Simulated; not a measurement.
**C₅H₁₃GaO: a spread of methods and bases**

Aim: run C₅H₁₃GaO under a spread of inputs, and see what each costs and gives.

Method: the settings change from run to run; program: unnamed code, Gaussian basis.

## (1) The geometry

The structure was relaxed beforehand with PBE0-D4 in a triple-zeta def2 set.

SMILES `CCO[C](C)(C)[GaH2]`, 20 atoms, charge 0, spin multiplicity 1.

Atoms are counted from 1 here; the program's logs count them from 0.

Bond lengths: C1–C2 1.507 Å, C1–H8 1.092 Å, C1–H9 1.091 Å, C1–H10 1.092 Å, C2–O3 1.400 Å, C2–H11 1.108 Å, C2–H12 1.099 Å, O3–C4 1.423 Å, C4–C5 1.520 Å, C4–C6 1.521 Å, C4–Ga7 2.019 Å, C5–H13 1.097 Å, C5–H14 1.092 Å, C5–H15 1.092 Å, C6–H16 1.093 Å, C6–H17 1.093 Å, C6–H18 1.097 Å, Ga7–H19 1.575 Å and more. Angles: C2–C1–H8 110.3°, C2–C1–H9 110.6°, C2–C1–H10 110.5°, H8–C1–H9 108.3°, H8–C1–H10 108.4°, H9–C1–H10 108.7°, C1–C2–O3 108.9°, C1–C2–H11 109.9°, C1–C2–H12 110.4°, O3–C2–H11 109.8°, O3–C2–H12 111.2°, H11–C2–H12 106.7°, C2–O3–C4 115.3°, O3–C4–C5 111.7°, O3–C4–C6 105.1°, O3–C4–Ga7 110.8°, C5–C4–C6 110.0°, C5–C4–Ga7 113.3° and more.

## (2) RPA/def2-SVPD

Set apart from the defaults: atoms shaken by 0.08 Å.

File in.yaml:

```yaml
crystal:
  periodic: [false, false, false]
  atoms:
    - {symbol: C, position_ang: [1.002144, -1.979802, -1.801527]}
    - {symbol: C, position_ang: [1.079079, -0.732500, -1.021410]}
    - {symbol: O, position_ang: [-0.297858, -0.663675, -0.485228]}
    - {symbol: C, position_ang: [-0.558860, 0.340150, 0.583217]}
    - {symbol: C, position_ang: [-0.480396, 1.834785, -0.387700]}
    - {symbol: C, position_ang: [-1.879248, 0.281051, 1.247704]}
    - {symbol: Ga, position_ang: [0.974707, 0.249614, 1.850939]}
    - {symbol: H, position_ang: [0.116208, -2.114506, -2.561793]}
    - {symbol: H, position_ang: [0.918503, -2.625911, -0.992123]}
    - {symbol: H, position_ang: [2.088083, -2.020652, -2.271884]}
    - {symbol: H, position_ang: [1.634848, -0.514353, -0.425028]}
    - {symbol: H, position_ang: [0.959281, 0.137207, -1.904935]}
    - {symbol: H, position_ang: [-1.220045, 1.826051, -0.892790]}
    - {symbol: H, position_ang: [0.313940, 2.118037, -0.705946]}
    - {symbol: H, position_ang: [-0.721635, 2.594657, 0.640148]}
    - {symbol: H, position_ang: [-2.008973, 1.063731, 1.962135]}
    - {symbol: H, position_ang: [-1.850147, -0.688154, 1.639861]}
    - {symbol: H, position_ang: [-2.689490, 0.221252, 0.426879]}
    - {symbol: H, position_ang: [1.639582, -0.881691, 2.275823]}
    - {symbol: H, position_ang: [1.259770, 1.602910, 2.847865]}
basis:
  gaussian: {orbitals: def2-SVPD}
hamiltonian: {xc: {name: HF}}
correlation: {method: rpa}
```

Launch:

```
$ dft run in.yaml --threads 2 --pin off --events-out ev --progress --plain --max-ram 32768MiB --backend cpu
```

What it wrote:

```text
Functional definition: HF
  name "HF"
  cite "Fock, Z. Phys. 61, 126 (1930) doi:10.1007/BF01340294"
  parent pbe
  exchange = exact_x
  correlation = 0
2621 factors; integrals over basis functions are off by at most 1.1e-3 eV
mean field evaluation 1: about -59702.8811 eV, gradient 4.3e1 eV
mean field evaluation 2: about -59703.2377 eV, gradient 4.3e1 eV
mean field evaluation 4: about -59708.4890 eV, gradient 6.6e0 eV
mean field evaluation 8: about -59708.6127 eV, gradient 3.7e-1 eV
mean field -59708.61424899 eV, -2194.2511016982 hartree, gradient 8.8e-6 eV, S^2 0.000000; 0 other end points of the search recorded, 0 dependent functions left out
15 core orbitals not correlated: weight in the atoms' cores, before any rotation towards them, 1.000 or more for the frozen orbitals, at most 0.000 for the correlated occupied ones
reference -59708.61424899 eV, -2194.2511016982 hartree; 26, 26 occupied and 224, 224 virtual orbitals, 2621 factors
Total energy: -59745.76927068 eV, -2195.6165235605 hartree
```

Wall time 20 s (2 threads of AMD EPYC 7R13, shared host); peak memory 1.2 GiB.

## (3) wB97/def2-TZVPP

Set apart from the defaults: atoms shaken by 0.08 Å.

File in.yaml:

```yaml
crystal:
  periodic: [false, false, false]
  atoms:
    - {symbol: C, position_ang: [1.120760, -2.030856, -1.763555]}
    - {symbol: C, position_ang: [0.850037, -0.568955, -1.045968]}
    - {symbol: O, position_ang: [-0.343874, -0.541517, -0.494496]}
    - {symbol: C, position_ang: [-0.646661, 0.468012, 0.348070]}
    - {symbol: C, position_ang: [-0.411277, 1.826986, -0.294816]}
    - {symbol: C, position_ang: [-1.994545, 0.133377, 1.365059]}
    - {symbol: Ga, position_ang: [0.821787, 0.306658, 1.974569]}
    - {symbol: H, position_ang: [0.219142, -2.131090, -2.523299]}
    - {symbol: H, position_ang: [0.955790, -2.704969, -1.045793]}
    - {symbol: H, position_ang: [1.906645, -1.914156, -2.352427]}
    - {symbol: H, position_ang: [1.729937, -0.478494, -0.481088]}
    - {symbol: H, position_ang: [0.901711, 0.082033, -1.881185]}
    - {symbol: H, position_ang: [-1.275169, 1.866147, -1.011220]}
    - {symbol: H, position_ang: [0.421981, 2.016617, -0.634461]}
    - {symbol: H, position_ang: [-0.841860, 2.607446, 0.524063]}
    - {symbol: H, position_ang: [-2.008062, 0.958626, 1.998022]}
    - {symbol: H, position_ang: [-1.783282, -0.626350, 1.707422]}
    - {symbol: H, position_ang: [-2.719766, 0.240038, 0.434073]}
    - {symbol: H, position_ang: [1.611568, -0.961733, 2.343672]}
    - {symbol: H, position_ang: [1.140810, 1.536886, 2.903756]}
basis:
  gaussian: {orbitals: def2-TZVPP}
hamiltonian: {xc: {name: wB97}}
```

Launch:

```
$ dft run in.yaml --threads 2 --pin off --events-out ev --progress --plain --max-ram 32768MiB --backend cuda --devices 0, --max-vram 18GiB
```

What it wrote:

```text
Functional definition: wB97
  name "wB97"
  cite "Chai & Head-Gordon, J. Chem. Phys. 128, 084106 (2008) doi:10.1063/1.2834918"
  cite "Becke, J. Chem. Phys. 107, 8554 (1997) doi:10.1063/1.475007"
  parameter omega = 0.4/bohr
  parameter cx1 = 1.13116
  parameter cx2 = -2.74915
  parameter cx3 = 12.0900
  parameter cx4 = -5.71642
  parameter css1 = -2.55352
  parameter css2 = 11.8926
  parameter css3 = -26.9452
  parameter css4 = 17.0927
  parameter cos1 = 3.99051
  parameter cos2 = -17.0066
  parameter cos3 = 1.07292
  parameter cos4 = 8.88211
  # The coefficients of nought are those of the uniform gas.
  exchange = spin_sum(e_x_unif_sr(omega)*poly(b97_u_x, 1, cx1, cx2, cx3, cx4)) + exact_x_lr(omega)
  correlation = spin_sum(e_c_pw_same_spin*poly(b97_u_same, 1, css1, css2, css3, css4))
      + integral(e_c_pw_opposite_spin*poly(b97_u_opposite, 1, cos1, cos2, cos3, cos4))
2186 factors; their error is unknown
707 factors; integrals over basis functions are off by at most 2.0e-5 eV
mean field evaluation 1: about -59814.7506 eV, gradient 5.8e1 eV
mean field evaluation 2: about -59818.1643 eV, gradient 4.8e1 eV
mean field evaluation 4: about -59821.6379 eV, gradient 2.6e0 eV
mean field evaluation 8: about -59821.6576 eV, gradient 6.6e-2 eV
mean field evaluation 16: about -59821.5994 eV, gradient 4.9e-4 eV
mean field -59821.59935811 eV, -2198.4032278741 hartree, gradient 6.1e-5 eV, S^2 0.000000; 0 other end points of the search recorded, 0 dependent functions left out
reference -59821.59934307 eV, -2198.4032273214 hartree; 41, 41 occupied and 375, 375 virtual orbitals, 2186 factors
Total energy: -59821.59934307 eV, -2198.4032273214 hartree
```

Run time: 14 s. Hardware: 1 × H100 (card shared with other runs) with 2 threads of AMD EPYC 7R13, shared host.

## (4) PBE-QIDH/cc-pVDZ

Set apart from the defaults: the search for lower states set to full.

File in.yaml:

```yaml
crystal:
  periodic: [false, false, false]
  atoms:
    - {symbol: C, position_ang: [1.010071, -1.970482, -1.798171]}
    - {symbol: C, position_ang: [0.870434, -0.635261, -1.112475]}
    - {symbol: O, position_ang: [-0.342636, -0.609375, -0.414847]}
    - {symbol: C, position_ang: [-0.493696, 0.468946, 0.501294]}
    - {symbol: C, position_ang: [-0.529283, 1.810957, -0.212208]}
    - {symbol: C, position_ang: [-1.822848, 0.214437, 1.195371]}
    - {symbol: Ga, position_ang: [0.903500, 0.375293, 1.956058]}
    - {symbol: H, position_ang: [0.180773, -2.128970, -2.490258]}
    - {symbol: H, position_ang: [1.005470, -2.779753, -1.065985]}
    - {symbol: H, position_ang: [1.943865, -2.014116, -2.362851]}
    - {symbol: H, position_ang: [1.712113, -0.482861, -0.408490]}
    - {symbol: H, position_ang: [0.923432, 0.179412, -1.847824]}
    - {symbol: H, position_ang: [-1.322910, 1.813131, -0.969767]}
    - {symbol: H, position_ang: [0.412576, 2.053424, -0.709773]}
    - {symbol: H, position_ang: [-0.734866, 2.613736, 0.499708]}
    - {symbol: H, position_ang: [-2.030328, 0.978078, 1.950051]}
    - {symbol: H, position_ang: [-1.843403, -0.768645, 1.673079]}
    - {symbol: H, position_ang: [-2.637169, 0.239605, 0.461391]}
    - {symbol: H, position_ang: [1.572584, -1.003581, 2.319499]}
    - {symbol: H, position_ang: [1.222331, 1.646024, 2.836207]}
basis:
  gaussian: {orbitals: cc-pVDZ}
hamiltonian: {xc: {name: PBE-QIDH}}
scf: {lower_state_search: full}
output: {forces: true}
```

Launch:

```
$ dft run in.yaml --threads 2 --pin off --events-out ev --progress --plain --max-ram 32768MiB --backend cpu
```

What it wrote:

```text
Functional definition: PBE-QIDH
  name "PBE-QIDH"
  cite "Brémond, Sancho-García, Pérez-Jiménez & Adamo, J. Chem. Phys. 141, 031101 (2014) doi:10.1063/1.4890314"
  cite "Perdew, Burke & Ernzerhof, Phys. Rev. Lett. 77, 3865 (1996) doi:10.1103/PhysRevLett.77.3865"
  parameter a = 3^(-1/3)
  parameter c = 1/3
  exchange = (1 - a)*pbe_x + a*exact_x
  correlation = (1 - c)*pbe_c + c*(mp2_os + mp2_ss)
1662 factors; integrals over basis functions are off by at most 9.0e-4 eV
mean field evaluation 1: about -59776.4826 eV, gradient 4.3e1 eV
mean field evaluation 2: about -59776.6722 eV, gradient 4.3e1 eV
mean field evaluation 4: about -59781.2703 eV, gradient 4.8e0 eV
mean field evaluation 8: about -59781.3270 eV, gradient 2.7e-1 eV
mean field evaluation 16: about -59781.3272 eV, gradient 1.7e-4 eV
mean field -59781.32722418 eV, -2196.9232542496 hartree, gradient 1.8e-6 eV, S^2 0.000000; 0 other end points of the search recorded, 0 dependent functions left out
15 core orbitals not correlated: weight in the atoms' cores, before any rotation towards them, 1.000 or more for the frozen orbitals, at most 0.000 for the correlated occupied ones
reference -59781.32723988 eV, -2196.9232548265 hartree; 26, 26 occupied and 135, 135 virtual orbitals, 1662 factors
second order -30.88669221 eV of doubles, -0.00000000 eV of singles
the calculation of the forces begins
Total energy: -59791.62280395 eV, -2197.3016098276 hartree
Atom 0 at     1.010071    -1.970482    -1.798171 Å, force    -0.024049     0.117983     0.061968 eV/Å
Atom 1 at     0.870434    -0.635261    -1.112475 Å, force    -0.091529    -0.017781     0.074228 eV/Å
Atom 2 at    -0.342636    -0.609375    -0.414847 Å, force    -0.081195    -0.102094    -0.025684 eV/Å
Atom 3 at    -0.493696     0.468946     0.501294 Å, force     0.195833     0.025764     0.077700 eV/Å
Atom 4 at    -0.529283     1.810957    -0.212208 Å, force    -0.046287    -0.120863     0.032909 eV/Å
Atom 5 at    -1.822848     0.214437     1.195371 Å, force     0.067725     0.011869    -0.115123 eV/Å
Atom 6 at     0.903500     0.375293     1.956058 Å, force     0.028029    -0.034579     0.025875 eV/Å
Atom 7 at     0.180773    -2.128970    -2.490258 Å, force    -0.133488    -0.012722    -0.089985 eV/Å
Atom 8 at     1.005470    -2.779753    -1.065985 Å, force    -0.008516    -0.109258     0.118401 eV/Å
Atom 9 at     1.943865    -2.014116    -2.362851 Å, force     0.138250    -0.001192    -0.082179 eV/Å
Atom 10 at     1.712113    -0.482861    -0.408490 Å, force     0.098025     0.018979     0.071974 eV/Å
Atom 11 at     0.923432     0.179412    -1.847824 Å, force     0.015077     0.095425    -0.105384 eV/Å
Atom 12 at    -1.322910     1.813131    -0.969767 Å, force    -0.106815    -0.012864    -0.115078 eV/Å
Atom 13 at     0.412576     2.053424    -0.709773 Å, force     0.151847     0.032700    -0.076031 eV/Å
Atom 14 at    -0.734866     2.613736     0.499708 Å, force    -0.035334     0.130807     0.121850 eV/Å
Atom 15 at    -2.030328     0.978078     1.950051 Å, force    -0.026289     0.127772     0.121500 eV/Å
Atom 16 at    -1.843403    -0.768645     1.673079 Å, force     0.004048    -0.154590     0.069123 eV/Å
Atom 17 at    -2.637169     0.239605     0.461391 Å, force    -0.105685    -0.008065    -0.110674 eV/Å
Atom 18 at     1.572584    -1.003581     2.319499 Å, force    -0.032357     0.071462    -0.014739 eV/Å
Atom 19 at     1.222331     1.646024     2.836207 Å, force    -0.007290    -0.058752    -0.040650 eV/Å
Dipole moment:     0.044084     0.133789    -0.133296 e Å
```

Run time: 22 s. Hardware: 2 threads of AMD EPYC 7R13, shared host.

Largest force 0.212 eV/Å, dipole 0.93 D.

## (5) wB97M-V/STO-3G

Set apart from the defaults: charge -1, multiplicity 2, the search for lower states set to light.

Edit in.yaml of step 4 so:

```diff
@@ -24,5 +24,6 @@
 basis:
-  gaussian: {orbitals: cc-pVDZ}
-hamiltonian: {xc: {name: PBE-QIDH}}
-scf: {lower_state_search: full}
-output: {forces: true}
+  gaussian: {orbitals: STO-3G}
+total_charge: -1
+magnetization: {spin_polarized: true, initial_magnetization: 1}
+hamiltonian: {xc: {name: wB97M-V}}
+scf: {lower_state_search: light}
```

Launched as before.

What it wrote:

```text
Functional definition: wB97M-V
  name "wB97M-V"
  cite "Mardirossian & Head-Gordon, J. Chem. Phys. 144, 214110 (2016) doi:10.1063/1.4952647"
  cite "Becke, J. Chem. Phys. 107, 8554 (1997) doi:10.1063/1.475007"
  cite "Vydrov & Van Voorhis, J. Chem. Phys. 133, 244103 (2010) doi:10.1063/1.3521275"
  # Of w^i u^j: cxij and so on, Table III.
  parameter omega = 0.3/bohr
  parameter cx = 0.15
  parameter cx01 = 1.007
  parameter cx10 = 0.259
  parameter css00 = 0.443
  parameter css04 = -1.437
  parameter css10 = -4.535
  parameter css20 = -3.390
  parameter css43 = 4.278
  parameter cos00 = 1.000
  parameter cos10 = 1.358
  parameter cos20 = 2.924
  parameter cos21 = -8.812
  parameter cos60 = -1.390
  parameter cos61 = 9.142
  parameter b = 6.0
  parameter c = 0.01
  gx(w, u) = 1 - cx + cx01*u + cx10*w
  gss(w, u) = css00 + css04*u^4 + css10*w + css20*w^2 + css43*w^4*u^3
  gos(w, u) = cos00 + cos10*w + (cos20 + cos21*u)*w^2 + (cos60 + cos61*u)*w^6
  exchange = spin_sum(e_x_unif_sr(omega)*gx(b97_w, b97_u_x)) + cx*exact_x_sr(omega) + exact_x_lr(omega)
  correlation = spin_sum(e_c_pw_mod_same_spin*gss(b97_w, b97_u_same))
      + integral(e_c_pw_mod_opposite_spin*gos(b97_w_opposite, b97_u_opposite)) + vv10(b, c)
798 factors; integrals over basis functions are off by at most 7.4e-5 eV
293 factors; integrals over basis functions are off by at most 1.7e-6 eV
mean field evaluation 1: about -59001.6794 eV, gradient 1.6e2 eV
mean field evaluation 2: about -59068.3248 eV, gradient 5.6e1 eV
mean field evaluation 4: about -58675.9376 eV, gradient 2.9e2 eV
mean field evaluation 8: about -59090.6569 eV, gradient 3.7e1 eV
mean field evaluation 16: about -59111.6098 eV, gradient 6.1e-1 eV
mean field evaluation 32: about -59111.6770 eV, gradient 7.2e-2 eV
mean field evaluation 64: about -59111.3741 eV, gradient 4.1e0 eV
mean field evaluation 96: about -59111.6348 eV, gradient 1.3e0 eV
mean field -59111.67711187 eV, -2172.3140665275 hartree, gradient 9.1e-6 eV, S^2 0.752557; 6 other end points of the search recorded, 0 dependent functions left out
reference -59111.67715161 eV, -2172.3140679877 hartree; 42, 41 occupied and 19, 20 virtual orbitals, 798 factors
Total energy: -59111.67715161 eV, -2172.3140679877 hartree
```

Run time: 90 s. Hardware: 2 threads of AMD EPYC 7R13, shared host.

⟨S²⟩ 0.753.

## (6) RPBE/cc-pVDZ

This run has charge +1, multiplicity 2, restricted open-shell orbitals, atoms shaken by 0.03 Å, a grid of angular degree 23, D4 dispersion, high accuracy.

File in.yaml:

```yaml
crystal:
  periodic: [false, false, false]
  atoms:
    - {symbol: C, position_ang: [0.994113, -1.963946, -1.783177]}
    - {symbol: C, position_ang: [0.835316, -0.625628, -1.084522]}
    - {symbol: O, position_ang: [-0.353508, -0.619172, -0.462295]}
    - {symbol: C, position_ang: [-0.561812, 0.459491, 0.456707]}
    - {symbol: C, position_ang: [-0.539092, 1.801466, -0.255647]}
    - {symbol: C, position_ang: [-1.815374, 0.278106, 1.146478]}
    - {symbol: Ga, position_ang: [0.896931, 0.408228, 1.952099]}
    - {symbol: H, position_ang: [0.133200, -2.145078, -2.539308]}
    - {symbol: H, position_ang: [1.019737, -2.734528, -1.037911]}
    - {symbol: H, position_ang: [1.876332, -2.025127, -2.339261]}
    - {symbol: H, position_ang: [1.718718, -0.479354, -0.429320]}
    - {symbol: H, position_ang: [0.941530, 0.181267, -1.840628]}
    - {symbol: H, position_ang: [-1.373783, 1.871261, -0.986368]}
    - {symbol: H, position_ang: [0.420032, 2.034997, -0.652269]}
    - {symbol: H, position_ang: [-0.725354, 2.630890, 0.493212]}
    - {symbol: H, position_ang: [-2.062446, 0.921801, 1.947036]}
    - {symbol: H, position_ang: [-1.790984, -0.766786, 1.731302]}
    - {symbol: H, position_ang: [-2.594687, 0.260215, 0.466215]}
    - {symbol: H, position_ang: [1.562936, -1.028685, 2.304352]}
    - {symbol: H, position_ang: [1.240310, 1.645133, 2.879303]}
basis:
  gaussian: {orbitals: cc-pVDZ, final_grid: {core_spheres: 8, valence_spheres: 7, degree: 23}}
total_charge: 1
magnetization: {spin_polarized: false, initial_magnetization: 1}
hamiltonian: {xc: {name: RPBE}, dispersion: d4}
accuracy: high
output: {forces: true}
```

Launched as before.

What it wrote:

```text
Functional definition: RPBE
  name "RPBE"
  cite "Hammer, Hansen & Nørskov, Phys. Rev. B 59, 7413 (1999) doi:10.1103/PhysRevB.59.7413"
  cite "Perdew, Burke & Ernzerhof, Phys. Rev. Lett. 77, 3865 (1996) doi:10.1103/PhysRevLett.77.3865"
  parameter kappa = 0.804
  parameter beta = 0.06672455060314922
  exchange = rpbe_x(kappa = kappa, mu = beta*pi^2/3)
  correlation = pbe_c(beta = beta)
4389 factors; integrals over basis functions are off by at most 7.3e-9 eV
mean field evaluation 1: about -59777.0502 eV, gradient 1.1e2 eV
mean field evaluation 2: about -59777.0396 eV, gradient 1.1e2 eV
mean field evaluation 4: about -59795.5685 eV, gradient 7.1e1 eV
mean field evaluation 8: about -59809.7678 eV, gradient 5.9e0 eV
mean field evaluation 16: about -59809.8808 eV, gradient 1.2e-2 eV
mean field evaluation 32: about -59809.8808 eV, gradient 3.7e-8 eV
mean field evaluation 64: about -59778.3817 eV, gradient 8.9e1 eV
mean field -59809.88082126 eV, -2197.9725795880 hartree, gradient 3.7e-8 eV, S^2 0.750000; 5 other end points of the search recorded, 0 dependent functions left out
the calculation of the forces begins
reference -59809.88082488 eV, -2197.9725797211 hartree; 41, 40 occupied and 135, 136 virtual orbitals, 4389 factors
Total energy: -59811.44148552 eV, -2198.0299329417 hartree
Atom 0 at     0.994113    -1.963946    -1.783177 Å, force    -2.767199     0.303543    -0.685676 eV/Å
Atom 1 at     0.835316    -0.625628    -1.084522 Å, force     2.972388    -0.606358    -2.922430 eV/Å
Atom 2 at    -0.353508    -0.619172    -0.462295 Å, force    -2.166311     0.994651     3.286083 eV/Å
Atom 3 at    -0.561812     0.459491     0.456707 Å, force    -0.083802     0.079775    -2.480558 eV/Å
Atom 4 at    -0.539092     1.801466    -0.255647 Å, force    -0.247024     1.498530     1.497712 eV/Å
Atom 5 at    -1.815374     0.278106     1.146478 Å, force     0.703193    -4.271691     3.492732 eV/Å
Atom 6 at     0.896931     0.408228     1.952099 Å, force     1.123847    -0.534321     1.223343 eV/Å
Atom 7 at     0.133200    -2.145078    -2.539308 Å, force     0.930368     0.183502     1.110071 eV/Å
Atom 8 at     1.019737    -2.734528    -1.037911 Å, force    -0.174906    -1.070418     0.714840 eV/Å
Atom 9 at     1.876332    -2.025127    -2.339261 Å, force     2.105176     0.084241    -1.194838 eV/Å
Atom 10 at     1.718718    -0.479354    -0.429320 Å, force    -0.005538     0.135550     0.610569 eV/Å
Atom 11 at     0.941530     0.181267    -1.840628 Å, force    -0.245026     0.320740    -0.103646 eV/Å
Atom 12 at    -1.373783     1.871261    -0.986368 Å, force     0.227167    -0.300578    -0.140511 eV/Å
Atom 13 at     0.420032     2.034997    -0.652269 Å, force     1.154025     0.355742    -1.073435 eV/Å
Atom 14 at    -0.725354     2.630890     0.493212 Å, force     0.017529    -0.612204    -0.356318 eV/Å
Atom 15 at    -2.062446     0.921801     1.947036 Å, force    -0.101517     1.744845     1.026564 eV/Å
Atom 16 at    -1.790984    -0.766786     1.731302 Å, force    -0.357416     1.440424    -1.300889 eV/Å
Atom 17 at    -2.594687     0.260215     0.466215 Å, force    -2.379852    -0.209733    -1.835125 eV/Å
Atom 18 at     1.562936    -1.028685     2.304352 Å, force    -0.381745     0.206335    -0.503751 eV/Å
Atom 19 at     1.240310     1.645133     2.879303 Å, force    -0.323359     0.257423    -0.364737 eV/Å
Dipole moment:    -0.124707     0.277032    -0.146208 e Å
```

Run time: 28 s. Hardware: 2 threads of AMD EPYC 7R13, shared host.

Largest force 5.562 eV/Å.

[end of part 1 of 2]
